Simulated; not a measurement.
# C₆H₁₃N: single points with varied inputs

Aim: run C₆H₁₃N under a spread of inputs, and see what each costs and gives.

Method: the settings change from run to run; program: unnamed code, Gaussian basis.

## 1. The geometry

The geometry comes from an earlier relaxation with PBE0-D4 in a triple-zeta def2 set; it is a stationary point, not always the lowest conformer.

SMILES `NC1CCCCC1`, 20 atoms, charge 0, spin multiplicity 1.

Atoms are counted from 1 here; the program's logs count them from 0.

Bond lengths: N1–C2 1.459 Å, N1–H8 1.013 Å, N1–H9 1.013 Å, C2–C3 1.526 Å, C2–C7 1.533 Å, C2–H10 1.096 Å, C3–C4 1.524 Å, C3–H11 1.096 Å, C3–H12 1.093 Å, C4–C5 1.523 Å, C4–H13 1.097 Å, C4–H14 1.094 Å, C5–C6 1.523 Å, C5–H15 1.094 Å, C5–H16 1.098 Å, C6–C7 1.523 Å, C6–H17 1.097 Å, C6–H18 1.094 Å and more. Angles: C2–N1–H8 110.3°, C2–N1–H9 110.8°, H8–N1–H9 106.5°, N1–C2–C3 109.7°, N1–C2–C7 114.6°, N1–C2–H10 106.2°, C3–C2–C7 109.9°, C3–C2–H10 107.9°, C7–C2–H10 108.2°, C2–C3–C4 112.4°, C2–C3–H11 108.5°, C2–C3–H12 109.0°, C4–C3–H11 108.7°, C4–C3–H12 110.7°, H11–C3–H12 107.3°, C3–C4–C5 111.3°, C3–C4–H13 110.0°, C3–C4–H14 109.8° and more.

## 2. wB97M-V/def2-SVP

Options: charge -1, multiplicity 2, atoms shaken by 0.15 Å, relativity set to scalar.

in.yaml

```yaml
crystal:
  periodic: [false, false, false]
  atoms:
    - {symbol: N, position_ang: [1.093821, -0.322289, 1.875909]}
    - {symbol: C, position_ang: [1.256768, 0.229128, 0.175967]}
    - {symbol: C, position_ang: [0.938768, -1.131219, -0.467560]}
    - {symbol: C, position_ang: [-0.890353, -1.510855, -0.694766]}
    - {symbol: C, position_ang: [-1.548780, -0.017598, -0.875668]}
    - {symbol: C, position_ang: [-1.004620, 1.108696, 0.115919]}
    - {symbol: C, position_ang: [0.445492, 1.320665, 0.220501]}
    - {symbol: H, position_ang: [1.447027, 0.250994, 2.552036]}
    - {symbol: H, position_ang: [0.281031, -0.718846, 1.779651]}
    - {symbol: H, position_ang: [2.524376, 0.395970, 0.516281]}
    - {symbol: H, position_ang: [1.270494, -0.746139, -1.644142]}
    - {symbol: H, position_ang: [1.634930, -1.867553, -0.396712]}
    - {symbol: H, position_ang: [-1.254039, -1.530510, 0.383640]}
    - {symbol: H, position_ang: [-0.828166, -2.065306, -1.091161]}
    - {symbol: H, position_ang: [-2.620923, -0.093170, -0.693376]}
    - {symbol: H, position_ang: [-1.214325, 0.097260, -2.160494]}
    - {symbol: H, position_ang: [-0.974794, 0.480536, 1.154329]}
    - {symbol: H, position_ang: [-1.505827, 1.732360, 0.171190]}
    - {symbol: H, position_ang: [0.768867, 2.133484, 0.840037]}
    - {symbol: H, position_ang: [0.851472, 1.676163, -0.785895]}
basis:
  gaussian: {orbitals: def2-SVP}
total_charge: -1
magnetization: {spin_polarized: true, initial_magnetization: 1}
hamiltonian: {xc: {name: wB97M-V}, pseudopotentials: {relativity: scalar}}
output: {forces: true}
```

Launch:

```
dft run in.yaml --threads 2 --pin off --events-out ev --progress --plain --max-ram 32768MiB --backend cpu
```

Standard output, cut to the lines that bear on the results:

```text
Functional definition: wB97M-V
  name "wB97M-V"
  cite "Mardirossian & Head-Gordon, J. Chem. Phys. 144, 214110 (2016) doi:10.1063/1.4952647"
  cite "Becke, J. Chem. Phys. 107, 8554 (1997) doi:10.1063/1.475007"
  cite "Vydrov & Van Voorhis, J. Chem. Phys. 133, 244103 (2010) doi:10.1063/1.3521275"
  # Of w^i u^j: cxij and so on, Table III.
[...]
  gx(w, u) = 1 - cx + cx01*u + cx10*w
  gss(w, u) = css00 + css04*u^4 + css10*w + css20*w^2 + css43*w^4*u^3
  gos(w, u) = cos00 + cos10*w + (cos20 + cos21*u)*w^2 + (cos60 + cos61*u)*w^6
[...]
      + integral(e_c_pw_mod_opposite_spin*gos(b97_w_opposite, b97_u_opposite)) + vv10(b, c)
1686 factors; integrals over basis functions are off by at most 1.3e-3 eV
470 factors; integrals over basis functions are off by at most 5.9e-6 eV
[...]
mean field -7896.62271032 eV, -290.1955320813 hartree, gradient 4.9e-6 eV, S^2 0.754081; 6 other end points of the search recorded, 0 dependent functions left out
[...]
reference -7896.62275940 eV, -290.1955338846 hartree; 29, 28 occupied and 134, 135 virtual orbitals, 1686 factors
Total energy: -7896.62275940 eV, -290.1955338846 hartree
Relativity: scalar
Atom 0 at     1.093821    -0.322289     1.875909 Å, force     5.552722    -0.058005    -4.475432 eV/Å
Atom 1 at     1.256768     0.229128     0.175967 Å, force     4.843272    -8.609788     6.827975 eV/Å
[...]
Atom 4 at    -1.548780    -0.017598    -0.875668 Å, force     3.193274    -1.385169    -4.203905 eV/Å
Atom 5 at    -1.004620     1.108696     0.115919 Å, force    14.785672   -23.461362     0.838038 eV/Å
Atom 6 at     0.445492     1.320665     0.220501 Å, force    -0.966025     4.449720    -5.617856 eV/Å
Atom 7 at     1.447027     0.250994     2.552036 Å, force     0.541942     2.347453     2.597222 eV/Å
Atom 8 at     0.281031    -0.718846     1.779651 Å, force    -6.241254    -2.719033     0.917541 eV/Å
Atom 9 at     2.524376     0.395970     0.516281 Å, force    -1.256849     0.575718    -1.193768 eV/Å
Atom 10 at     1.270494    -0.746139    -1.644142 Å, force    -1.408291    -1.232669     1.518438 eV/Å
Atom 11 at     1.634930    -1.867553    -0.396712 Å, force     1.935784    -2.674460     1.292315 eV/Å
Atom 12 at    -1.254039    -1.530510     0.383640 Å, force     0.651679    -1.746205    -1.072970 eV/Å
Atom 13 at    -0.828166    -2.065306    -1.091161 Å, force     3.348889   -43.479519   -31.919655 eV/Å
Atom 14 at    -2.620923    -0.093170    -0.693376 Å, force    -0.451878     0.002812    -0.540111 eV/Å
Atom 15 at    -1.214325     0.097260    -2.160494 Å, force    -1.388354     0.702450     3.405079 eV/Å
Atom 16 at    -0.974794     0.480536     1.154329 Å, force    -1.338591     1.355474    -1.587789 eV/Å
Atom 17 at    -1.505827     1.732360     0.171190 Å, force   -15.558611    19.756805     1.494088 eV/Å
Atom 18 at     0.768867     2.133484     0.840037 Å, force     0.307211     0.464276     1.159832 eV/Å
Atom 19 at     0.851472     1.676163    -0.785895 Å, force    -0.864616     1.174072    -0.360541 eV/Å
Dipole moment:    -0.841894     0.113119    -0.126182 e Å
```

It took 70 s on 2 threads of AMD EPYC 7R13, shared host; peak memory 1.1 GiB.

Largest force 59.337 eV/Å, ⟨S²⟩ 0.754.

## 3. BHLYP/6-31++G**

Options: coordinates scaled by 0.92, finite nuclei, D4 dispersion, the search for lower states set to full.

in.yaml

```yaml
crystal:
  periodic: [false, false, false]
  atoms:
    - {symbol: N, position_ang: [1.031351, -0.403147, 1.615072]}
    - {symbol: C, position_ang: [1.147068, 0.061301, 0.360990]}
    - {symbol: C, position_ang: [0.788159, -0.944335, -0.550617]}
    - {symbol: C, position_ang: [-0.593343, -1.183177, -0.566642]}
    - {symbol: C, position_ang: [-1.310375, -0.006509, -0.820815]}
    - {symbol: C, position_ang: [-0.972007, 1.001529, 0.091498]}
    - {symbol: C, position_ang: [0.409439, 1.234175, 0.097789]}
    - {symbol: H, position_ang: [1.278320, 0.254885, 2.227190]}
    - {symbol: H, position_ang: [0.146773, -0.623907, 1.806396]}
    - {symbol: H, position_ang: [2.124650, 0.267426, 0.226937]}
    - {symbol: H, position_ang: [1.078190, -0.657429, -1.472816]}
    - {symbol: H, position_ang: [1.292359, -1.784812, -0.326297]}
    - {symbol: H, position_ang: [-0.886948, -1.572633, 0.317156]}
    - {symbol: H, position_ang: [-0.810415, -1.881691, -1.257880]}
    - {symbol: H, position_ang: [-2.300666, -0.185187, -0.796242]}
    - {symbol: H, position_ang: [-1.098750, 0.311844, -1.755461]}
    - {symbol: H, position_ang: [-1.275981, 0.731610, 1.015655]}
    - {symbol: H, position_ang: [-1.465014, 1.851871, -0.124246]}
    - {symbol: H, position_ang: [0.646610, 1.940607, 0.776328]}
    - {symbol: H, position_ang: [0.686309, 1.596411, -0.802999]}
basis:
  gaussian: {orbitals: "6-31++G**", nuclear_model: gaussian}
hamiltonian: {xc: {name: BHLYP}, dispersion: d4}
scf: {lower_state_search: full}
```

Launched as before.

Standard output:

```text
Functional definition: BHLYP
  name "BHLYP"
  cite "Becke, J. Chem. Phys. 98, 1372 (1993) doi:10.1063/1.464304"
  cite "Becke, Phys. Rev. A 38, 3098 (1988) doi:10.1103/PhysRevA.38.3098"
  cite "Lee, Yang & Parr, Phys. Rev. B 37, 785 (1988) doi:10.1103/PhysRevB.37.785"
  parameter a = 0.5
  exchange = (1 - a)*b88_x + a*exact_x
  correlation = lyp_c
2294 factors; their error is unknown
mean field evaluation 1: about -7896.9053 eV, gradient 9.3e1 eV
mean field evaluation 2: about -7894.2473 eV, gradient 1.0e2 eV
mean field evaluation 4: about -7916.1015 eV, gradient 2.3e0 eV
mean field evaluation 8: about -7916.1219 eV, gradient 4.4e-2 eV
mean field evaluation 16: about -7896.9403 eV, gradient 9.3e1 eV
mean field -7916.12185952 eV, -290.9121125972 hartree, gradient 2.7e-5 eV, S^2 0.000000; 0 other end points of the search recorded, 0 dependent functions left out
reference -7916.12213001 eV, -290.9121225374 hartree; 28, 28 occupied and 183, 183 virtual orbitals, 2294 factors
Total energy: -7916.69134992 eV, -290.9330409833 hartree
```

Run time: 7 s. Hardware: 2 threads of AMD EPYC 7R13, shared host.

## 4. PBE0-DH/def2-mTZVP

This run has atoms shaken by 0.03 Å.

in.yaml

```yaml
crystal:
  periodic: [false, false, false]
  atoms:
    - {symbol: N, position_ang: [1.101765, -0.427344, 1.717194]}
    - {symbol: C, position_ang: [1.204390, 0.097465, 0.438194]}
    - {symbol: C, position_ang: [0.855720, -1.049568, -0.597613]}
    - {symbol: C, position_ang: [-0.609886, -1.316663, -0.587881]}
    - {symbol: C, position_ang: [-1.413639, 0.001255, -0.875648]}
    - {symbol: C, position_ang: [-1.042374, 1.093772, 0.126839]}
    - {symbol: C, position_ang: [0.457361, 1.336038, 0.110038]}
    - {symbol: H, position_ang: [1.369178, 0.322285, 2.385291]}
    - {symbol: H, position_ang: [0.204715, -0.691991, 1.984644]}
    - {symbol: H, position_ang: [2.334496, 0.364078, 0.241018]}
    - {symbol: H, position_ang: [1.146387, -0.662929, -1.617148]}
    - {symbol: H, position_ang: [1.442292, -1.937849, -0.293476]}
    - {symbol: H, position_ang: [-0.964710, -1.692115, 0.300503]}
    - {symbol: H, position_ang: [-0.888655, -2.081301, -1.348290]}
    - {symbol: H, position_ang: [-2.525770, -0.237412, -0.851443]}
    - {symbol: H, position_ang: [-1.220031, 0.373460, -1.939936]}
    - {symbol: H, position_ang: [-1.395774, 0.763686, 1.071626]}
    - {symbol: H, position_ang: [-1.611362, 1.943537, -0.118783]}
    - {symbol: H, position_ang: [0.696815, 2.127937, 0.800504]}
    - {symbol: H, position_ang: [0.805861, 1.694748, -0.827273]}
basis:
  gaussian: {orbitals: def2-mTZVP}
hamiltonian: {xc: {name: PBE0-DH}}
output: {forces: true}
```

Same command.

Standard output, cut to the lines that bear on the results:

```text
Functional definition: PBE0-DH
  name "PBE0-DH"
  cite "Brémond & Adamo, J. Chem. Phys. 135, 024106 (2011) doi:10.1063/1.3604569"
  cite "Perdew, Burke & Ernzerhof, Phys. Rev. Lett. 77, 3865 (1996) doi:10.1103/PhysRevLett.77.3865"
[...]
1683 factors; integrals over basis functions are off by at most 1.1e-3 eV
[...]
mean field -7911.73108568 eV, -290.7507546348 hartree, gradient 5.4e-6 eV, S^2 0.000000; 0 other end points of the search recorded, 0 dependent functions left out
7 core orbitals not correlated: weight in the atoms' cores, before any rotation towards them, 1.000 or more for the frozen orbitals, at most 0.000 for the correlated occupied ones
reference -7911.73111022 eV, -290.7507555365 hartree; 21, 21 occupied and 144, 144 virtual orbitals, 1683 factors
second order -33.51458019 eV of doubles, -0.00000000 eV of singles
[...]
Atom 10 at     1.146387    -0.662929    -1.617148 Å, force    -0.100866    -0.722862     0.979306 eV/Å
Atom 11 at     1.442292    -1.937849    -0.293476 Å, force    -0.212340     0.499657    -0.494558 eV/Å
Atom 12 at    -0.964710    -1.692115     0.300503 Å, force    -0.597218    -0.960610     2.364302 eV/Å
Atom 13 at    -0.888655    -2.081301    -1.348290 Å, force     0.260143     0.496517     0.392242 eV/Å
Atom 14 at    -2.525770    -0.237412    -0.851443 Å, force     1.318164     0.379951     0.093681 eV/Å
Atom 15 at    -1.220031     0.373460    -1.939936 Å, force    -0.076508    -0.565215     1.359089 eV/Å
Atom 16 at    -1.395774     0.763686     1.071626 Å, force    -0.066000    -0.167967     1.202482 eV/Å
Atom 17 at    -1.611362     1.943537    -0.118783 Å, force    -0.518661     1.394389    -0.201723 eV/Å
Atom 18 at     0.696815     2.127937     0.800504 Å, force     0.208227     0.304489     0.538300 eV/Å
Atom 19 at     0.805861     1.694748    -0.827273 Å, force    -0.004737     0.280963    -1.122182 eV/Å
Dipole moment:    -0.196374     0.228551     0.038633 e Å
```

It took 24 s on 2 threads of AMD EPYC 7R13, shared host.

Largest force 4.477 eV/Å, dipole 1.46 D.

## 5. RPBE/6-31G

Options: unrestricted orbitals, coordinates scaled by 1.05, D3(BJ) with three-body dispersion.

in.yaml

```yaml
crystal:
  periodic: [false, false, false]
  atoms:
    - {symbol: N, position_ang: [1.177086, -0.460114, 1.843289]}
    - {symbol: C, position_ang: [1.309153, 0.069963, 0.411999]}
    - {symbol: C, position_ang: [0.899530, -1.077773, -0.628421]}
    - {symbol: C, position_ang: [-0.677185, -1.350366, -0.646711]}
    - {symbol: C, position_ang: [-1.495537, -0.007429, -0.936800]}
    - {symbol: C, position_ang: [-1.109356, 1.143049, 0.104427]}
    - {symbol: C, position_ang: [0.467294, 1.408570, 0.111607]}
    - {symbol: H, position_ang: [1.458952, 0.290902, 2.541902]}
    - {symbol: H, position_ang: [0.167513, -0.712068, 2.061647]}
    - {symbol: H, position_ang: [2.424872, 0.305215, 0.259004]}
    - {symbol: H, position_ang: [1.230542, -0.750326, -1.680931]}
    - {symbol: H, position_ang: [1.474975, -2.037013, -0.372405]}
    - {symbol: H, position_ang: [-1.012278, -1.794853, 0.361972]}
    - {symbol: H, position_ang: [-0.924930, -2.147582, -1.435624]}
    - {symbol: H, position_ang: [-2.625760, -0.211354, -0.908754]}
    - {symbol: H, position_ang: [-1.254009, 0.355908, -2.003515]}
    - {symbol: H, position_ang: [-1.456283, 0.834990, 1.159171]}
    - {symbol: H, position_ang: [-1.672027, 2.113548, -0.141802]}
    - {symbol: H, position_ang: [0.737978, 2.214824, 0.886026]}
    - {symbol: H, position_ang: [0.783288, 1.821991, -0.916466]}
basis:
  gaussian: {orbitals: 6-31G}
magnetization: {spin_polarized: true, initial_magnetization: 0}
hamiltonian: {xc: {name: RPBE}, dispersion: d3bjatm}
output: {forces: true}
```

Same command.

Standard output, cut to the lines that bear on the results:

```text
Functional definition: RPBE
  name "RPBE"
  cite "Hammer, Hansen & Nørskov, Phys. Rev. B 59, 7413 (1999) doi:10.1103/PhysRevB.59.7413"
  cite "Perdew, Burke & Ernzerhof, Phys. Rev. Lett. 77, 3865 (1996) doi:10.1103/PhysRevLett.77.3865"
[...]
1310 factors; integrals over basis functions are off by at most 1.8e-4 eV
[...]
mean field -7922.38107311 eV, -291.1421344541 hartree, gradient 5.2e-5 eV, S^2 0.000000; 0 other end points of the search recorded, 0 dependent functions left out
[...]
reference -7922.38109973 eV, -291.1421354324 hartree; 28, 28 occupied and 61, 61 virtual orbitals, 1310 factors
Total energy: -7924.40132234 eV, -291.2163772440 hartree
Atom 0 at     1.177086    -0.460114     1.843289 Å, force    -0.773801     0.873625     0.004643 eV/Å
Atom 1 at     1.309153     0.069963     0.411999 Å, force     0.048175     0.010716    -0.225987 eV/Å
[...]
Atom 10 at     1.230542    -0.750326    -1.680931 Å, force    -0.400228    -0.282088     1.165125 eV/Å
Atom 11 at     1.474975    -2.037013    -0.372405 Å, force    -0.684188     1.079925    -0.202858 eV/Å
Atom 12 at    -1.012278    -1.794853     0.361972 Å, force     0.405307     0.559445    -1.057751 eV/Å
Atom 13 at    -0.924930    -2.147582    -1.435624 Å, force     0.291399     0.911420     0.794519 eV/Å
Atom 14 at    -2.625760    -0.211354    -0.908754 Å, force     1.231095     0.202876     0.039513 eV/Å
Atom 15 at    -1.254009     0.355908    -2.003515 Å, force    -0.190118    -0.389294     1.187562 eV/Å
Atom 16 at    -1.456283     0.834990     1.159171 Å, force     0.454819     0.251411    -1.134467 eV/Å
Atom 17 at    -1.672027     2.113548    -0.141802 Å, force     0.642714    -1.051631     0.199516 eV/Å
Atom 18 at     0.737978     2.214824     0.886026 Å, force    -0.321699    -0.907115    -0.781317 eV/Å
Atom 19 at     0.783288     1.821991    -0.916466 Å, force    -0.374482    -0.501439     1.082701 eV/Å
Dipole moment:    -0.191763     0.236636    -0.033686 e Å
```

Run time: 4.6 s. Hardware: 2 threads of AMD EPYC 7R13, shared host.

Largest force 1.297 eV/Å, dipole 1.47 D, ⟨S²⟩ 0.000.

## 6. B97M-V/pcseg-2

Options: charge -1, multiplicity 2, density fitting with cc-pVTZ-jkfit, the search for lower states set to full.

in.yaml

```yaml
crystal:
  periodic: [false, false, false]
  atoms:
    - {symbol: N, position_ang: [1.121034, -0.438204, 1.755514]}
    - {symbol: C, position_ang: [1.246813, 0.066631, 0.392380]}
    - {symbol: C, position_ang: [0.856695, -1.026451, -0.598497]}
    - {symbol: C, position_ang: [-0.644938, -1.286062, -0.615916]}
    - {symbol: C, position_ang: [-1.424321, -0.007075, -0.892191]}
    - {symbol: C, position_ang: [-1.056530, 1.088618, 0.099455]}
    - {symbol: C, position_ang: [0.445042, 1.341495, 0.106293]}
    - {symbol: H, position_ang: [1.389478, 0.277049, 2.420859]}
    - {symbol: H, position_ang: [0.159536, -0.678160, 1.963473]}
    - {symbol: H, position_ang: [2.309402, 0.290681, 0.246670]}
    - {symbol: H, position_ang: [1.171945, -0.714596, -1.600887]}
    - {symbol: H, position_ang: [1.404738, -1.940013, -0.354671]}
    - {symbol: H, position_ang: [-0.964074, -1.709384, 0.344735]}
    - {symbol: H, position_ang: [-0.880886, -2.045316, -1.367261]}
    - {symbol: H, position_ang: [-2.500724, -0.201290, -0.865480]}
    - {symbol: H, position_ang: [-1.194294, 0.338960, -1.908109]}
    - {symbol: H, position_ang: [-1.386936, 0.795228, 1.103972]}
    - {symbol: H, position_ang: [-1.592407, 2.012903, -0.135050]}
    - {symbol: H, position_ang: [0.702836, 2.109356, 0.843834]}
    - {symbol: H, position_ang: [0.745988, 1.735229, -0.872825]}
basis:
  gaussian: {orbitals: pcseg-2, fitting: {mean_field: cc-pVTZ-jkfit}}
total_charge: -1
magnetization: {spin_polarized: true, initial_magnetization: 1}
hamiltonian: {xc: {name: B97M-V}}
scf: {lower_state_search: full}
```

Launch:

```
dft run in.yaml --threads 2 --pin off --events-out ev --progress --plain --max-ram 32768MiB --backend cuda --devices 0, --max-vram 18GiB
```

Standard output, cut to the lines that bear on the results:

```text
Functional definition: B97M-V
  name "B97M-V"
  cite "Mardirossian & Head-Gordon, J. Chem. Phys. 142, 074111 (2015) doi:10.1063/1.4907719"
  cite "Becke, J. Chem. Phys. 107, 8554 (1997) doi:10.1063/1.475007"
  cite "Vydrov & Van Voorhis, J. Chem. Phys. 133, 244103 (2010) doi:10.1063/1.3521275"
  # Of w^i u^j: cxij and so on, Table III.
[...]
  gx(w, u) = cx00 + cx01*u + cx02*u^2 + (cx10 + cx11*u)*w
  gss(w, u) = css00 + css02*u^2 + css10*w + (css32*w^3 + css42*w^4)*u^2
  gos(w, u) = cos00 + cos01*u + cos03*u^3 + cos10*w + cos32*w^3*u^2
[...]
      + integral(e_c_pw_mod_opposite_spin*gos(b97_w_opposite, b97_u_opposite)) + vv10(b, c)
943 factors; integrals over basis functions are off by at most 7.8e-1 eV
[...]
mean field -7926.02137434 eV, -291.2759130566 hartree, gradient 8.2e-5 eV, S^2 0.750890; 5 other end points of the search recorded, 0 dependent functions left out
reference -7926.02145653 eV, -291.2759160772 hartree; 29, 28 occupied and 363, 364 virtual orbitals, 943 factors
Total energy: -7926.02145653 eV, -291.2759160772 hartree
```

It took 24 s on 1 × H100 (card shared with other runs) with 2 threads of AMD EPYC 7R13, shared host; peak host memory 1.1 GiB.

⟨S²⟩ 0.751.

(Part 1 of 2 ends here.)
